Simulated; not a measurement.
# CH3IO2: a spread of methods and bases

How do the results and run time of CH3IO2 respond when the settings are drawn wide?

Program: an electronic-structure code, Gaussian basis. Level of theory: the settings change from run to run. These are calculated values, not measurements.

## (1) The geometry

An earlier PBE0-D4 in a triple-zeta def2 set relaxation fixed the geometry. I takes a core potential in def2 sets; no spin-orbit term is included.

SMILES `OC(O)I`, 7 atoms, charge 0, spin multiplicity 1.

Atoms are counted from 1 here; the program's logs count them from 0.

Bond lengths: O1–C2 1.365 Å, O1–H5 0.965 Å, C2–O3 1.380 Å, C2–I4 2.186 Å, C2–H6 1.090 Å, O3–H7 0.966 Å. Angles: C2–O1–H5 108.5°, O1–C2–O3 113.7°, O1–C2–I4 112.4°, O1–C2–H6 107.3°, O3–C2–I4 105.0°, O3–C2–H6 113.8°, I4–C2–H6 104.4°, C2–O3–H7 107.4°.

## (2) r2SCANh/def2-mTZVPP

Set apart from the defaults: a point charge of -1.00 e beside it, D4 dispersion.

Contents of in.yaml:

```yaml
crystal:
  periodic: [false, false, false]
  atoms:
    - {symbol: O, position_ang: [-0.705632, 0.916673, 0.432261]}
    - {symbol: C, position_ang: [-0.157385, -0.284030, 0.085056]}
    - {symbol: O, position_ang: [1.209375, -0.237688, -0.100512]}
    - {symbol: I, position_ang: [-0.957455, -1.050892, -1.799449]}
    - {symbol: H, position_ang: [-0.457485, 1.571156, -0.232403]}
    - {symbol: H, position_ang: [-0.476176, -1.012781, 0.830603]}
    - {symbol: H, position_ang: [1.606057, 0.029562, 0.738742]}
basis:
  gaussian: {orbitals: def2-mTZVPP, point_charges: [{charge: -1.00, position_ang: [6.570, -0.795, 0.787]}]}
hamiltonian: {xc: {name: r2SCANh}, dispersion: d4}
output: {forces: true}
```

Launch:

```sh
$ dft run in.yaml --threads 2 --pin off --events-out ev --progress --plain --max-ram 4352MiB
```

Standard output, shortened:

```text
Functional definition: r2SCANh
  name "r2SCANh"
  cite "Bursch, Neugebauer, Ehlert & Grimme, J. Chem. Phys. 156, 134105 (2022) doi:10.1063/5.0086040"
  cite "Furness, Kaplan, Ning, Perdew & Sun, J. Phys. Chem. Lett. 11, 8208 (2020) doi:10.1021/acs.jpclett.0c02405"
  cite "Furness, Kaplan, Ning, Perdew & Sun, J. Phys. Chem. Lett. 11, 9248 (2020) doi:10.1021/acs.jpclett.0c03077"
  parent r2scan
[...]
973 factors; their error is unknown
[...]
mean field -13280.49238782 eV, -488.0490934114 hartree, gradient 1.4e-5 eV, S^2 0.000000; 0 other end points of the search recorded, 0 dependent functions left out
[...]
reference -13280.49239504 eV, -488.0490936765 hartree; 25, 25 occupied and 93, 93 virtual orbitals, 973 factors
Total energy: -13280.52529894 eV, -488.0503028728 hartree
Atom 0 at    -0.705632     0.916673     0.432261 Å, force    -0.285690     0.194408     0.043758 eV/Å
Atom 1 at    -0.157385    -0.284030     0.085056 Å, force     0.498006    -0.058481     0.426591 eV/Å
Atom 2 at     1.209375    -0.237688    -0.100512 Å, force    -0.276874    -0.023986    -0.141758 eV/Å
Atom 3 at    -0.957455    -1.050892    -1.799449 Å, force    -0.179679    -0.129903    -0.357375 eV/Å
Atom 4 at    -0.457485     1.571156    -0.232403 Å, force     0.106557     0.005198    -0.001169 eV/Å
Atom 5 at    -0.476176    -1.012781     0.830603 Å, force    -0.014149     0.014654    -0.025646 eV/Å
Atom 6 at     1.606057     0.029562     0.738742 Å, force     0.198176    -0.026215     0.021619 eV/Å
Dipole moment:     0.379286     0.263631     0.449444 e Å
```

Run time: 1.9 s. Hardware: 2 threads of INTEL XEON PLATINUM 8581C at 2.10GHz, shared host.

Largest force 0.658 eV/Å, dipole 3.10 D.

## (3) PBE0/def2-SVPD

Set apart from the defaults: finite nuclei.

in.yaml, as its differences from that of step 2:

```diff
@@ -11,4 +11,4 @@
 basis:
-  gaussian: {orbitals: def2-mTZVPP, point_charges: [{charge: -1.00, position_ang: [6.570, -0.795, 0.787]}]}
-hamiltonian: {xc: {name: r2SCANh}, dispersion: d4}
+  gaussian: {orbitals: def2-SVPD, nuclear_model: gaussian}
+hamiltonian: {xc: {name: PBE0}}
 output: {forces: true}
```

The command is unchanged.

Standard output, shortened:

```text
Functional definition: PBE0
  name "PBE0"
  cite "Adamo & Barone, J. Chem. Phys. 110, 6158 (1999) doi:10.1063/1.478522"
  cite "Perdew, Burke & Ernzerhof, Phys. Rev. Lett. 77, 3865 (1996) doi:10.1103/PhysRevLett.77.3865"
  parent pbe
[...]
1324 factors; integrals over basis functions are off by at most 9.6e-4 eV
[...]
mean field -13271.96261928 eV, -487.7356301991 hartree, gradient 1.9e-5 eV, S^2 0.000000; 0 other end points of the search recorded, 0 dependent functions left out
[...]
reference -13271.96266353 eV, -487.7356318252 hartree; 25, 25 occupied and 100, 100 virtual orbitals, 1324 factors
Total energy: -13271.96266353 eV, -487.7356318252 hartree
Atom 0 at    -0.705632     0.916673     0.432261 Å, force     0.081258    -0.089645    -0.057953 eV/Å
Atom 1 at    -0.157385    -0.284030     0.085056 Å, force     0.120525     0.232322    -0.045526 eV/Å
Atom 2 at     1.209375    -0.237688    -0.100512 Å, force    -0.117452     0.029813     0.109427 eV/Å
Atom 3 at    -0.957455    -1.050892    -1.799449 Å, force    -0.090385    -0.065324    -0.184580 eV/Å
Atom 4 at    -0.457485     1.571156    -0.232403 Å, force    -0.018850     0.072417    -0.000240 eV/Å
Atom 5 at    -0.476176    -1.012781     0.830603 Å, force    -0.052460    -0.185001     0.195333 eV/Å
Atom 6 at     1.606057     0.029562     0.738742 Å, force     0.077363     0.005418    -0.016460 eV/Å
Dipole moment:     0.219096     0.224606     0.362525 e Å
```

Run time: 2.2 s. Hardware: 2 threads of INTEL XEON PLATINUM 8581C at 2.10GHz, shared host.

Largest force 0.274 eV/Å, dipole 2.30 D.

## (4) PBE/def2-SVPD

Options: multiplicity 3, density fitting with def2-universal-jkfit, a point charge of 2.00 e beside it.

in.yaml, as its differences from that of step 3:

```diff
@@ -11,4 +11,4 @@
 basis:
-  gaussian: {orbitals: def2-SVPD, nuclear_model: gaussian}
-hamiltonian: {xc: {name: PBE0}}
-output: {forces: true}
+  gaussian: {orbitals: def2-SVPD, fitting: {mean_field: def2-universal-jkfit}, point_charges: [{charge: 2.00, position_ang: [5.470, -0.150, 0.336]}]}
+magnetization: {spin_polarized: true, initial_magnetization: 2}
+hamiltonian: {xc: {name: PBE}}
```

The command is unchanged.

Standard output:

```text
Functional definition: PBE
  name "PBE"
  cite "Perdew, Burke & Ernzerhof, Phys. Rev. Lett. 77, 3865 (1996) doi:10.1103/PhysRevLett.77.3865"
  parent pbe
  parameter kappa = 0.804
  parameter beta = 0.06672455060314922
  exchange = pbe_x(kappa = kappa, mu = beta*pi^2/3)
  correlation = pbe_c(beta = beta)
501 factors; integrals over basis functions are off by at most 2.2e-1 eV
mean field evaluation 1: about -13255.6108 eV, gradient 5.3e1 eV
mean field evaluation 2: about -13071.9433 eV, gradient 1.7e2 eV
mean field evaluation 4: about -13250.0773 eV, gradient 5.6e1 eV
mean field evaluation 8: about -13268.8856 eV, gradient 2.5e0 eV
mean field evaluation 16: about -13268.9593 eV, gradient 7.0e-3 eV
mean field evaluation 32: about -13266.5098 eV, gradient 1.2e1 eV
mean field evaluation 64: about -13268.9439 eV, gradient 3.9e-1 eV
mean field -13268.95925707 eV, -487.6252586736 hartree, gradient 6.8e-6 eV, S^2 2.001456; 8 other end points of the search recorded, 0 dependent functions left out
reference -13268.95931655 eV, -487.6252608597 hartree; 26, 24 occupied and 99, 101 virtual orbitals, 501 factors
Total energy: -13268.95931655 eV, -487.6252608597 hartree
```

Wall time 4.3 s (2 threads of INTEL XEON PLATINUM 8581C at 2.10GHz, shared host).

⟨S²⟩ 2.001.

## (5) r2SCANh/def2-TZVP

This run has D4 dispersion, the search for lower states set to light.

in.yaml, as its differences from that of step 4:

```diff
@@ -11,4 +11,5 @@
 basis:
-  gaussian: {orbitals: def2-SVPD, fitting: {mean_field: def2-universal-jkfit}, point_charges: [{charge: 2.00, position_ang: [5.470, -0.150, 0.336]}]}
-magnetization: {spin_polarized: true, initial_magnetization: 2}
-hamiltonian: {xc: {name: PBE}}
+  gaussian: {orbitals: def2-TZVP}
+hamiltonian: {xc: {name: r2SCANh}, dispersion: d4}
+scf: {lower_state_search: light}
+output: {forces: true}
```

Launched as before.

Standard output, shortened:

```text
Functional definition: r2SCANh
  name "r2SCANh"
  cite "Bursch, Neugebauer, Ehlert & Grimme, J. Chem. Phys. 156, 134105 (2022) doi:10.1063/5.0086040"
  cite "Furness, Kaplan, Ning, Perdew & Sun, J. Phys. Chem. Lett. 11, 8208 (2020) doi:10.1021/acs.jpclett.0c02405"
  cite "Furness, Kaplan, Ning, Perdew & Sun, J. Phys. Chem. Lett. 11, 9248 (2020) doi:10.1021/acs.jpclett.0c03077"
  parent r2scan
[...]
981 factors; their error is unknown
[...]
mean field -13282.94221956 eV, -488.1391230671 hartree, gradient 3.1e-5 eV, S^2 0.000000; 0 other end points of the search recorded, 0 dependent functions left out
[...]
reference -13282.94222815 eV, -488.1391233830 hartree; 25, 25 occupied and 136, 136 virtual orbitals, 981 factors
Total energy: -13282.97513206 eV, -488.1403325793 hartree
Atom 0 at    -0.705632     0.916673     0.432261 Å, force    -0.044289     0.072179     0.038587 eV/Å
Atom 1 at    -0.157385    -0.284030     0.085056 Å, force    -0.029721    -0.075203     0.184750 eV/Å
Atom 2 at     1.209375    -0.237688    -0.100512 Å, force     0.114355     0.003114    -0.054405 eV/Å
Atom 3 at    -0.957455    -1.050892    -1.799449 Å, force    -0.052197    -0.050021    -0.139260 eV/Å
Atom 4 at    -0.457485     1.571156    -0.232403 Å, force     0.015276     0.001340    -0.013092 eV/Å
Atom 5 at    -0.476176    -1.012781     0.830603 Å, force     0.011596     0.039697    -0.031290 eV/Å
Atom 6 at     1.606057     0.029562     0.738742 Å, force    -0.015019     0.008894     0.014710 eV/Å
Dipole moment:     0.237748     0.259161     0.395545 e Å
```

Wall time 2.6 s (2 threads of INTEL XEON PLATINUM 8581C at 2.10GHz, shared host).

Largest force 0.202 eV/Å, dipole 2.54 D.

## (6) CAM-B3LYP/def2-TZVP

Set apart from the defaults: a grid of angular degree 23, a point charge of 2.00 e beside it, D4 dispersion.

in.yaml, as its differences from that of step 5:

```diff
@@ -11,5 +11,3 @@
 basis:
-  gaussian: {orbitals: def2-TZVP}
-hamiltonian: {xc: {name: r2SCANh}, dispersion: d4}
-scf: {lower_state_search: light}
-output: {forces: true}
+  gaussian: {orbitals: def2-TZVP, final_grid: {core_spheres: 8, valence_spheres: 7, degree: 23}, point_charges: [{charge: 2.00, position_ang: [6.159, 0.712, 0.064]}]}
+hamiltonian: {xc: {name: CAM-B3LYP}, dispersion: d4}
```

Same command.

Standard output, shortened:

```text
Functional definition: CAM-B3LYP
  name "CAM-B3LYP"
  cite "Yanai, Tew & Handy, Chem. Phys. Lett. 393, 51 (2004) doi:10.1016/j.cplett.2004.06.011"
  cite "Iikura, Tsuneda, Yanai & Hirao, J. Chem. Phys. 115, 3540 (2001) doi:10.1063/1.1383587"
  cite "Becke, Phys. Rev. A 38, 3098 (1988) doi:10.1103/PhysRevA.38.3098"
  cite "Lee, Yang & Parr, Phys. Rev. B 37, 785 (1988) doi:10.1103/PhysRevB.37.785"
  cite "Vosko, Wilk & Nusair, Can. J. Phys. 58, 1200 (1980) doi:10.1139/p80-159"
[...]
  # Exact exchange under (alpha + beta erf(omega r))/r, Becke's under what is left of 1/r.
[...]
1025 factors; their error is unknown
243 factors; integrals over basis functions are off by at most 8.1e-5 eV
[...]
mean field -13281.16443217 eV, -488.0737905855 hartree, gradient 2.0e-5 eV, S^2 0.000000; 0 other end points of the search recorded, 0 dependent functions left out
reference -13281.16453514 eV, -488.0737943699 hartree; 25, 25 occupied and 136, 136 virtual orbitals, 1025 factors
Total energy: -13281.28069956 eV, -488.0780633333 hartree
```

It took 1.4 s on 2 threads of INTEL XEON PLATINUM 8581C at 2.10GHz, shared host.

## (7) rPW86-PBE/def2-SVP

This run has the search for lower states set to light.

in.yaml, as its differences from that of step 6:

```diff
@@ -11,3 +11,5 @@
 basis:
-  gaussian: {orbitals: def2-TZVP, final_grid: {core_spheres: 8, valence_spheres: 7, degree: 23}, point_charges: [{charge: 2.00, position_ang: [6.159, 0.712, 0.064]}]}
-hamiltonian: {xc: {name: CAM-B3LYP}, dispersion: d4}
+  gaussian: {orbitals: def2-SVP}
+hamiltonian: {xc: {name: rPW86-PBE}}
+scf: {lower_state_search: light}
+output: {forces: true}
```

Launched as before.

Standard output, shortened:

```text
Functional definition: rPW86-PBE
  name "rPW86-PBE"
  cite "Murray, Lee & Langreth, J. Chem. Theory Comput. 5, 2754 (2009) doi:10.1021/ct900365q"
  cite "Perdew, Burke & Ernzerhof, Phys. Rev. Lett. 77, 3865 (1996) doi:10.1103/PhysRevLett.77.3865"
  parent pbe
[...]
934 factors; their error is unknown
[...]
mean field -13292.86521275 eV, -488.5037863407 hartree, gradient 1.3e-5 eV, S^2 0.000000; 0 other end points of the search recorded, 0 dependent functions left out
[...]
reference -13292.86529275 eV, -488.5037892808 hartree; 25, 25 occupied and 58, 58 virtual orbitals, 934 factors
Total energy: -13292.86529275 eV, -488.5037892808 hartree
Atom 0 at    -0.705632     0.916673     0.432261 Å, force    -0.588681     0.116294     0.764512 eV/Å
Atom 1 at    -0.157385    -0.284030     0.085056 Å, force     0.254320     0.228324     0.263192 eV/Å
Atom 2 at     1.209375    -0.237688    -0.100512 Å, force     0.477907    -0.217172    -0.734387 eV/Å
Atom 3 at    -0.957455    -1.050892    -1.799449 Å, force    -0.361039    -0.369567    -0.802816 eV/Å
Atom 4 at    -0.457485     1.571156    -0.232403 Å, force     0.223994     0.445495    -0.496604 eV/Å
Atom 5 at    -0.476176    -1.012781     0.830603 Å, force    -0.233900    -0.387435     0.409279 eV/Å
Atom 6 at     1.606057     0.029562     0.738742 Å, force     0.227399     0.184061     0.596824 eV/Å
Dipole moment:     0.231394     0.263475     0.373399 e Å
```

It took 1.7 s on 2 threads of INTEL XEON PLATINUM 8581C at 2.10GHz, shared host.

Largest force 0.972 eV/Å, dipole 2.46 D.

## (8) B2GP-PLYP/def2-mTZVP

This run has charge +1, multiplicity 2, atoms shaken by 0.03 Å.

Contents of in.yaml:

```yaml
crystal:
  periodic: [false, false, false]
  atoms:
    - {symbol: O, position_ang: [-0.677691, 0.917449, 0.450034]}
    - {symbol: C, position_ang: [-0.170796, -0.283842, 0.089828]}
    - {symbol: O, position_ang: [1.197138, -0.231426, -0.082248]}
    - {symbol: I, position_ang: [-0.951014, -1.033914, -1.777294]}
    - {symbol: H, position_ang: [-0.430349, 1.560428, -0.238326]}
    - {symbol: H, position_ang: [-0.515386, -1.042499, 0.821953]}
    - {symbol: H, position_ang: [1.559306, 0.053272, 0.777193]}
basis:
  gaussian: {orbitals: def2-mTZVP}
total_charge: 1
magnetization: {spin_polarized: true, initial_magnetization: 1}
hamiltonian: {xc: {name: B2GP-PLYP}}
output: {forces: true}
```

Launched as before.

Standard output, shortened:

```text
Functional definition: B2GP-PLYP
  name "B2GP-PLYP"
  cite "Karton, Tarnopolsky, Lamère, Schatz & Martin, J. Phys. Chem. A 112, 12868 (2008) doi:10.1021/jp801805p"
  cite "Becke, Phys. Rev. A 38, 3098 (1988) doi:10.1103/PhysRevA.38.3098"
  cite "Lee, Yang & Parr, Phys. Rev. B 37, 785 (1988) doi:10.1103/PhysRevB.37.785"
[...]
1042 factors; integrals over basis functions are off by at most 1.2e-3 eV
[...]
mean field -13247.69119749 eV, -486.8436719000 hartree, gradient 2.6e-6 eV, S^2 0.755682; 2 other end points of the search recorded, 0 dependent functions left out
7 core orbitals not correlated: weight in the atoms' cores, before any rotation towards them, 1.000 or more for the frozen orbitals, at most 0.000 for the correlated occupied ones
reference -13247.69129570 eV, -486.8436755092 hartree; 18, 17 occupied and 87, 88 virtual orbitals, 1042 factors
second order -21.07353444 eV of doubles, -0.00000000 eV of singles
[...]
Total energy: -13255.27776810 eV, -487.1224732276 hartree
Atom 0 at    -0.677691     0.917449     0.450034 Å, force    -0.853983    -0.366764    -0.914303 eV/Å
Atom 1 at    -0.170796    -0.283842     0.089828 Å, force     1.090000     0.404672     3.010851 eV/Å
Atom 2 at     1.197138    -0.231426    -0.082248 Å, force    -0.434229    -0.474077    -0.502859 eV/Å
Atom 3 at    -0.951014    -1.033914    -1.777294 Å, force    -0.371970    -0.407645    -1.315851 eV/Å
Atom 4 at    -0.430349     1.560428    -0.238326 Å, force     0.151725     0.426167     0.354651 eV/Å
Atom 5 at    -0.515386    -1.042499     0.821953 Å, force     0.187780     0.492569    -0.526325 eV/Å
Atom 6 at     1.559306     0.053272     0.777193 Å, force     0.230676    -0.074922    -0.106163 eV/Å
Dipole moment:     0.074387     0.118955     0.207514 e Å
```

Wall time 11 s (2 threads of INTEL XEON PLATINUM 8581C at 2.10GHz, shared host); peak memory 0.47 GiB.

Largest force 3.228 eV/Å, ⟨S²⟩ 0.756.

## (9) PBE0-DH/def2-TZVPD

Options: unrestricted orbitals, atoms shaken by 0.15 Å, a point charge of -1.00 e beside it.

Contents of in.yaml:

```yaml
crystal:
  periodic: [false, false, false]
  atoms:
    - {symbol: O, position_ang: [-0.696002, 0.982608, 0.315972]}
    - {symbol: C, position_ang: [-0.376044, -0.406395, 0.024111]}
    - {symbol: O, position_ang: [1.043454, -0.235045, -0.091061]}
    - {symbol: I, position_ang: [-1.110453, -1.216562, -1.670339]}
    - {symbol: H, position_ang: [-0.459287, 1.408893, -0.318504]}
    - {symbol: H, position_ang: [-0.182062, -0.934939, 0.797325]}
    - {symbol: H, position_ang: [1.517059, 0.009124, 0.857671]}
basis:
  gaussian: {orbitals: def2-TZVPD, point_charges: [{charge: -1.00, position_ang: [4.801, -0.292, 0.083]}]}
magnetization: {spin_polarized: true, initial_magnetization: 0}
hamiltonian: {xc: {name: PBE0-DH}}
output: {forces: true}
```

The command is unchanged.

Standard output, shortened:

```text
Functional definition: PBE0-DH
  name "PBE0-DH"
  cite "Brémond & Adamo, J. Chem. Phys. 135, 024106 (2011) doi:10.1063/1.3604569"
  cite "Perdew, Burke & Ernzerhof, Phys. Rev. Lett. 77, 3865 (1996) doi:10.1103/PhysRevLett.77.3865"
[...]
1499 factors; integrals over basis functions are off by at most 1.1e-3 eV
[...]
mean field -13268.81872637 eV, -487.6200942656 hartree, gradient 9.7e-6 eV, S^2 0.000000; 0 other end points of the search recorded, 0 dependent functions left out
7 core orbitals not correlated: weight in the atoms' cores, before any rotation towards them, 1.000 or more for the frozen orbitals, at most 0.000 for the correlated occupied ones
reference -13268.81875224 eV, -487.6200952164 hartree; 18, 18 occupied and 178, 178 virtual orbitals, 1499 factors
second order -37.36647949 eV of doubles, -0.00000000 eV of singles
[...]
Total energy: -13273.48956218 eV, -487.7917443156 hartree
Atom 0 at    -0.696002     0.982608     0.315972 Å, force    -6.757126    -9.950229    11.905098 eV/Å
Atom 1 at    -0.376044    -0.406395     0.024111 Å, force     4.080549     7.838883    -2.098461 eV/Å
Atom 2 at     1.043454    -0.235045    -0.091061 Å, force     3.005583     0.054748     0.892123 eV/Å
Atom 3 at    -1.110453    -1.216562    -1.670339 Å, force    -0.629731    -0.560031    -0.958521 eV/Å
Atom 4 at    -0.459287     1.408893    -0.318504 Å, force     4.661924     7.823097   -11.873962 eV/Å
Atom 5 at    -0.182062    -0.934939     0.797325 Å, force    -2.203808    -4.188230     5.839185 eV/Å
Atom 6 at     1.517059     0.009124     0.857671 Å, force    -2.060560    -1.054298    -3.844533 eV/Å
Dipole moment:     0.413443    -0.023766     0.238623 e Å
```

It took 19 s on 2 threads of INTEL XEON PLATINUM 8581C at 2.10GHz, shared host; peak memory 1.1 GiB.

Largest force 16.923 eV/Å, dipole 2.30 D, ⟨S²⟩ 0.000.

## (10) All runs side by side

```tsv
level	charge	multiplicity	geometry	functions	energy (eV)	time
r2SCANh/def2-mTZVPP	0	1	relaxed, point charge	118	-13280.525	1.9 s
PBE0/def2-SVPD	0	1	relaxed	125	-13271.963	2.2 s
PBE/def2-SVPD	0	3	relaxed, point charge	125	-13268.959	4.3 s
r2SCANh/def2-TZVP	0	1	relaxed	161	-13282.975	2.6 s
CAM-B3LYP/def2-TZVP	0	1	relaxed, point charge	161	-13281.281	1.4 s
rPW86-PBE/def2-SVP	0	1	relaxed	83	-13292.865	1.7 s
B2GP-PLYP/def2-mTZVP	1	2	shaken	112	-13255.278	11 s
PBE0-DH/def2-TZVPD	0	1	shaken, point charge	203	-13273.490	19 s
```

## (11) Outcome

| quantity | value |
| --- | --- |
| runs | 8 |
| quickest | CAM-B3LYP/def2-TZVP, 1.4 s |
| slowest | PBE0-DH/def2-TZVPD, 19 s |
| spread of total energies, same state and geometry | 20.9 eV |
| dipole, same state and geometry | 2.30 to 2.54 D |

**Reading.** Run time spans a factor of 14, from CAM-B3LYP/def2-TZVP to PBE0-DH/def2-TZVPD. The jobs differ in tasks and options as well as level. Total energies at one charge and spin differ by 21 eV between levels, so only differences within one level mean anything. At the PBE0-D4/def2-TZVP geometry and in the same state, runs without warnings or point charges leave forces up to 0.97 eV/Å (rPW86-PBE/def2-SVP). At that geometry and state the dipole changes by 10 % between the lowest and highest value.

Hardware used for the timed runs behind this: 2 threads of Intel Xeon Platinum 8581C. The machines were shared with other jobs. The program was a development build.
